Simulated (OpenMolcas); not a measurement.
# Re⁴⁺ among point charges: CASSCF and CASPT2 levels and susceptibility, part 2 of 2

How does a field of 5 point charges split the states of Re⁴⁺, and what χT follows?

OpenMolcas 26.06; ANO-RCC-VTZP, DKH2, active space 3 electrons in 5 orbitals (5d), orbitals: per spin and parity. Surroundings: 5 point charges of -2 e arranged as a square pyramid (C4v), 1.89 Å from the ion, with the axial distance 2.079 Å.

### 8 Outcome

This closing draws on all 2 parts.

```
                                            quantity                                                                           value
                                              method  SS-CASPT2, IPEA 0.25, imaginary shift 0.1 (closed shells correlated: 4f 5s 5p)
                              spin-free ground state                                             quartet, 1-fold in its orbital part
first state of the same spin within the active space                                                            quartet at 7040 cm⁻¹
                                        lowest level                                                    2-fold, g = 0.12, 0.12, 4.94
                                          next level                                                                      788.5 cm⁻¹
                                         χT at 300 K                                                                  0.94 cm³ K/mol
                           effective moment at 300 K                                                                         2.74 μB
```

Cost by method:

```
                                                 method  time of its own steps  time with the reference
                                              A. CASSCF                   18 s                     18 s
B. SS-CASPT2, IPEA 0.25, imaginary shift 0.1, +4f 5s 5p                   51 s                     69 s
```

Times are of one thread on a shared host.

**Reading.** The spin-free ground state (quartet) comes to 60 % from free-ion P terms and keeps the highest spin of the shell. χT at 300 K is 0.94, against 1.88 cm³ K/mol for the spin alone, so spin-orbit coupling lowers it. The field of point charges can differ much from that of real complexes. Point charges carry no covalency, so the field is a model and not that of real ligands.

Of two timed runs behind this, the shorter took 18 s of wall time and the longer 51 s, on one thread of AMD EPYC 9R45 (Zen 5). Launch command: `OMP_NUM_THREADS=1 MOLCAS_MEM=1689 MOLCAS_PROJECT=a pymolcas a.inp > a.log`. The machines were shared with other jobs, which can slow a run.
